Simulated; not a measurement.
# LiAlPd (Cm): test of the smearing width, by script

How much does the smearing width move the energy of LiAlPd (Cm)? Aim: a test of the smearing width, for LiAlPd (Cm), run from a script.

Computed with an electronic-structure code, driven from Python. Level of theory: DFT PBEsol, plane waves, PAW.

## 1. The system

The structure is monoclinic, space group Cm (No. 8). Conventional cell: a = 7.305 Å, b = 4.215 Å, c = 2.736 Å, α = 90.00°, β = 90.12°, γ = 90.00°. Li (site symmetry m) has 3 Al at 2.43 Å and 2 Li at 2.74 Å and 6 Pd at 2.79 to 2.80 Å as nearest neighbours. Al (site symmetry m) has 3 Li at 2.43 Å and 2 Al at 2.74 Å and 6 Pd at 2.79 to 2.80 Å as nearest neighbours. Pd (site symmetry m) has 2 Pd at 2.74 Å and 6 Li at 2.79 to 2.80 Å and 6 Al at 2.79 to 2.80 Å as nearest neighbours.

Input file lialpd.cif:

```cif
data_LiAlPd
_cell_length_a 4.217082
_cell_length_b 4.217082
_cell_length_c 2.735609
_cell_angle_alpha 90.10014
_cell_angle_beta 90.10014
_cell_angle_gamma 59.97272
_symmetry_space_group_name_H-M 'P 1'
_symmetry_Int_Tables_number 1
loop_
_symmetry_equiv_pos_as_xyz
'x, y, z'
loop_
_atom_site_label
_atom_site_type_symbol
_atom_site_fract_x
_atom_site_fract_y
_atom_site_fract_z
Li1 Li    0.666691    0.666691    0.999984
Al2 Al    0.999973    0.999973    0.000004
Pd3 Pd    0.333329    0.333329    0.500012
```

## 2. The code

The input, run_smear.py:

```python
"""How the energy of LiAlPd depends on the smearing."""

import dft
from ase.io import read

params = {
    "cutoff_ev": 550,
    "kmesh": (8, 8, 10),
}

atoms = read("lialpd.cif")
structure = dft.Crystal.from_ase(atoms)

calc = (
    structure.calculation()
    .functional(dft.Functional.PBESOL)
    .basis(params["cutoff_ev"])
    .kpoints(*params["kmesh"])
)

rows = []
for value in [0.5, 0.3, 0.2, 0.1]:
    rep = calc.occupations("gaussian", width=value).run(threads=1, backend="cpu").report
    rows.append((value, rep["free_energy_ev"] / len(rep["lattice"]["sites"]), rep["n_iterations"], rep["n_kpoints"]))

print("  width (eV)   F/atom (eV)    iterations      k-points")
for row in rows:
    print(f"{str(row[0]):>12s}  {row[1]:12.5f}  {row[2]:12d}  {row[3]:12d}")

# the last row is the reference
for row in rows[:-1]:
    shift = 1000 * (row[1] - rows[-1][1])
    print(f"{row[0]}: {shift:+.2f} meV/atom" + ("  (within 2 meV)" if abs(shift) < 2 else ""))
```

## 3. The input behind the calls

The engine receives this input (first run):

```yaml
crystal:
  lattice:
    - [4.217082, 0.0, 0.0]
    - [2.1102796201101675, 3.6510957971096416, 0.0]
    - [-0.004781220329284442, -0.0027589214110701732, 2.7356034305370014]
  atoms:
    - { symbol: Li, position: [0.666691, 0.666691, 0.999984] }
    - { symbol: Al, position: [0.999973, 0.999973, 4.0e-06] }
    - { symbol: Pd, position: [0.33332899999999993, 0.333329, 0.500012] }
basis:
  ecutwfc: 550.0
kpoints:
  mp_grid:
    grid: [8, 8, 10]
hamiltonian:
  xc: pbesol
scf:
  occupations:
    method: gaussian
    width: 0.5
```

## 4. Launch

On the command line:

```bash
$ python run_smear.py
```

Standard output:

```text
  width (eV)   F/atom (eV)    iterations      k-points
         0.5   -2545.28442             6           186
         0.3   -2545.27286             6           186
         0.2   -2545.26903             6           186
         0.1   -2545.26655             6           186
0.5: -17.87 meV/atom
0.3: -6.31 meV/atom
0.2: -2.48 meV/atom
```

It took 60 s on 1 thread of Arm Neoverse V1, shared host; peak memory 0.58 GiB.

## 5. What changed from run to run

The engine's inputs for the other runs:

Run 2, against run 1:

```diff
@@ -20 +20 @@
-    width: 0.5
+    width: 0.3
```

Run 3, against run 1:

```diff
@@ -20 +20 @@
-    width: 0.5
+    width: 0.2
```

Run 4, against run 1:

```diff
@@ -20 +20 @@
-    width: 0.5
+    width: 0.1
```

## 6. The engine's runs

One row for each of the 4 runs:

```tsv
run	width (eV)	energy from run 4 (meV/atom)	the same at zero width (meV/atom)	SCF cycles	CPU time (s)
1	0.5	-17.87	-0.84	6	15
2	0.3	-6.31	-0.58	6	14
3	0.2	-2.48	-0.24	6	15
4	0.1	0.00	0.00	6	15
```

Energies are free energies F = E - TS of the smeared occupations. 

## 7. Results

```
                              quantity           value
                         runs compared               4
       last run but one, from the last  -2.48 meV/atom
within 5 meV/atom of the last run from             0.2
```

Going from 0.1 to 0.5 eV changes F by -17.9 meV an atom. With this scheme F falls roughly as the square of the width; the report's estimate for zero width (energy_sigma0_ev) moves by only -0.8 meV. Notes:
- The run is spin-unpolarised.
- For a metal this k-point mesh is coarse: on a finer one energies can move by several to tens of meV an atom and pressures by half a GPa or more, differences at one mesh by less.
- Within a few hundredths of an angstrom the cell has the higher group P-6m2; the lower one is a small distortion.
- The free energy holds a sizeable smearing term, which stands for no physical temperature.
- The narrowest width needs the finest mesh, so the last row is no converged reference.
- The structure comes from a database of computed cells and needn't be a stable or known phase.
